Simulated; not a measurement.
# SiAsH3 (triplet): inputs that go wrong

3 inputs are run for SiAsH3 (triplet) as typed; the log has to tell whether the result can be used and what must change.

The runs use an electronic-structure code, Gaussian basis; the settings change from run to run.

23 further runs of the same task are left out: 2 for a known fault of the program, 13 that didn't finish, 8 set aside as unsound or not needed.

## 1. What is computed

The geometry is a PBE0/def2-TZVP stationary point (not a proven minimum). No spin-orbit coupling is included. 

5 atoms, charge 0, spin multiplicity 3.

Atoms are counted from 1 here; the program's logs count them from 0.

Bond lengths: Si1–As2 2.357 Å, Si1–H3 1.488 Å, Si1–H4 1.488 Å, Si1–H5 1.488 Å. Angles: As2–Si1–H3 110.3°, As2–Si1–H4 110.3°, As2–Si1–H5 110.3°, H3–Si1–H4 108.7°, H3–Si1–H5 108.7°, H4–Si1–H5 108.7°.

## 2. Attempt 1

File in.yaml:

```yaml
crystal:
  periodic: [false, false, false]
  atoms:
    - {symbol: Si, position_ang: [-1.650542, -0.011519, 0.004128]}
    - {symbol: As, position_ang: [0.706158, 0.004928, -0.001766]}
    - {symbol: H, position_ang: [-2.175948, 1.381149, 0.007507]}
    - {symbol: H, position_ang: [-2.158302, -0.715039, 1.213602]}
    - {symbol: H, position_ang: [-2.164376, -0.711463, -1.204855]}
basis:
  gaussian: {orbitals: 6-31G}
magnetization: {spin_polarized: false, initial_magnetization: 2}
correlation: {method: ccsd_t, frozen_orbitals: {Si: 20}}
scf: {lower_state_search: full}
```

Command:

```sh
$ dft run in.yaml --threads 1 --pin off --events-out ev --progress --plain --max-ram 2393MiB
```

The program printed:

```text
Functional definition: HF
  name "HF"
  cite "Fock, Z. Phys. 61, 126 (1930) doi:10.1007/BF01340294"
  parent pbe
  exchange = exact_x
  correlation = 0
Error: "frozen_orbitals" has no count for As
```

Wall time 0.03 s (1 thread of Arm Neoverse V2, shared host).

Diagnosis: The run was refused. The frozen-orbital counts are incomplete or too large. Cure: leave frozen_orbitals out, or give each element a count that its core has.

## 3. Attempt 2

File in.yaml:

```yaml
crystal:
  periodic: [false, false, false]
  atoms:
    - {symbol: Si, position_ang: [-1.650542, -0.011519, 0.004128]}
    - {symbol: As, position_ang: [0.706158, 0.004928, -0.001766]}
    - {symbol: H, position_ang: [-2.175948, 1.381149, 0.007507]}
    - {symbol: H, position_ang: [-2.158302, -0.715039, 1.213602]}
    - {symbol: H, position_ang: [-2.164376, -0.711463, -1.204855]}
basis:
  gaussian: {orbitals: cc-pVDZ}
magnetization: {spin_polarized: false, initial_magnetization: 2}
hamiltonian: {xc: pbe0}
correlation: {method: sc_nevpt2, electrons: valence, active_space: {window: {electrons: 4, orbitals: 4}}}
```

The command is unchanged.

The program printed:

```text
Error: invalid value for `correlation.active_space`: it starts from restricted Hartree–Fock orbitals; set hamiltonian.xc: hf without magnetization.spin_polarized
```

Wall time 0.03 s (1 thread of Arm Neoverse V2, shared host).

What is wrong: The run was refused. An active space is asked on a functional's orbitals. To mend it, start from Hartree-Fock.

## 4. Attempt 3

File in.yaml:

```yaml
crystal:
  periodic: [false, false, false]
  atoms:
    - {symbol: Si, position_ang: [-1.650542, -0.011519, 0.004128]}
    - {symbol: As, position_ang: [0.706158, 0.004928, -0.001766]}
    - {symbol: H, position_ang: [-2.175948, 1.381149, 0.007507]}
    - {symbol: H, position_ang: [-2.158302, -0.715039, 1.213602]}
    - {symbol: H, position_ang: [-2.164376, -0.711463, -1.204855]}
basis:
  gaussian: {orbitals: def2-SVP}
magnetization: {spin_polarized: false, initial_magnetization: 2}
correlation: {method: sc_nevpt2, electrons: outside_noble_gas, active_space: {window: {electrons: 4, orbitals: 4}, states: [{multiplicity: 3, weights: []}]}}
scf: {lower_state_search: off}
```

The command is unchanged.

The program printed:

```text
Error: set 0 has no weights, but each of its states needs one positive weight
```

It took 0.03 s on 1 thread of Arm Neoverse V2, shared host.

Diagnosis: The run was refused. The list of states asked for (weights, spin or count) can't be met. Fix: mend what the message names.

## 5. Summary

```
attempt                  level    ended                                                               cause    time
      1  CCSD(T) on ROHF/6-31G  refused               the frozen-orbital counts are incomplete or too large  0.03 s
      2    NEVPT2(4,4)/cc-pVDZ  refused                 an active space is asked on a functional's orbitals  0.03 s
      3   NEVPT2(4,4)/def2-SVP  refused  the list of states asked for (weights, spin or count) can't be met  0.03 s
```

3 refused.
